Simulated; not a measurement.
**AlCdInS4: a relaxation**

The task: find the equilibrium cell of AlCdInS4.

Computed with an electronic-structure code (DFT PBEsol, scalar-relativistic, plane waves, PAW, unless a step's input says otherwise).

## (1) The starting structure

The structure is trigonal, space group R3m (No. 160). Conventional cell: a = 3.899 Å, b = 3.899 Å, c = 38.050 Å, α = 90.00°, β = 90.00°, γ = 120.00°. Around Al (site symmetry 3m) lie 4 S at 2.18 to 2.42 Å. Around Cd (site symmetry 3m) lie 6 S at 2.68 Å. In (site symmetry 3m) has 4 S at 2.40 to 2.53 Å as nearest neighbours. S (site symmetry 3m) has 1 Al at 2.18 Å and 3 Cd at 2.68 Å as nearest neighbours. S (site symmetry 3m) has 3 In at 2.53 Å as nearest neighbours. Around S (site symmetry 3m) lie 3 Al at 2.42 Å. S (site symmetry 3m) is surrounded by 1 In at 2.40 Å and 3 Cd at 2.68 Å.

As a file:

```
Al Cd In S
1.0
     1.94947    1.12553   12.68344
    -1.94947    1.12553   12.68344
     0.00000   -2.25106   12.68344
Al Cd In S
1 1 1 4
Cartesian
  0.0000 0.0000 22.7285
  0.0000 0.0000 31.7715
  0.0000 0.0000 2.5567
  0.0000 0.0000 20.5437
  0.0000 0.0000 26.7605
  0.0000 0.0000 36.2885
  0.0000 0.0000 4.9567
```

The structure comes from the Materials Project (structure only).

## (2) Quick check of gap, pressure and forces

The input, input.yaml:

```yaml
crystal:
  lattice:
    - [1.9494729545, 1.1255287351, 12.6834433342]
    - [-1.9494729545, 1.1255287351, 12.6834433342]
    - [0.0, -2.2510574701, 12.6834433342]
  atoms:
    - { symbol: Al, position: [0.597328, 0.597328, 0.597328] }
    - { symbol: Cd, position: [0.83498533, 0.83498533, 0.83498533] }
    - { symbol: In, position: [0.06719367, 0.06719367, 0.06719367] }
    - { symbol: S, position: [0.539908, 0.539908, 0.539908] }
    - { symbol: S, position: [0.70329333, 0.70329333, 0.70329333] }
    - { symbol: S, position: [0.95369867, 0.95369867, 0.95369867] }
    - { symbol: S, position: [0.13026667, 0.13026667, 0.13026667] }
basis:
  ecutwfc: 420
kpoints:
  mp_grid: { grid: [6, 6, 6] }
hamiltonian:
  xc: pbesol
scf:
  occupations: { method: gaussian, width: 0.1 }
output:
  forces: true
  stress: true
  eigenvalues: true
```

Launch:

```sh
dft run input.yaml --threads 4 --pin off --max-ram 9216MiB --backend cpu --events-out ev --progress --plain --runs-dir out
```

Output, shortened:

```text
[...]
SCF converged after 8 iterations
Free energy (F): -17778.459906 eV
[...]
E sigma→0 (E₀):  -17778.459906 eV
Entropy (-TS):   -0.000000 eV (-0.000 meV/atom)
Fermi energy:    6.201043 eV
[...]
--- Forces (eV/Å), atoms counted from 1 ---
  atom   1  Al    -0.00000000    -0.00000000    -0.06856303
  atom   2  Cd    -0.00000000    -0.00000000    -0.01608058
  atom   3  In     0.00000000     0.00000000     0.03673430
  atom   4  S     -0.00000000    -0.00000000    -0.23997806
  atom   5  S     -0.00000000     0.00000000     0.23664106
  atom   6  S      0.00000000    -0.00000000    -0.11401222
  atom   7  S      0.00000000     0.00000000     0.16528564
[...]
--- Stress (GPa, compression-positive) ---
       -2.817464       0.000000      -0.000000
        0.000000      -2.817464       0.000000
       -0.000000       0.000000      -2.706570
  P = ⅓ Tr σ = -2.7805 GPa (-27.805 kbar)
--- Band table (eV; the first three rows and the last of 32) ---
[...]
```

Wall time 4.8 s (4 threads of Arm Neoverse V1, shared host); peak memory 0.53 GiB.

The probe gives pressure -2.8 GPa, largest force 0.24 eV/Å, gap on this mesh 0.62 eV. The gap decides the next run's mesh: 9×9×9 points and a smearing of 0.02 eV.

(Part 1 of 2 ends here.)
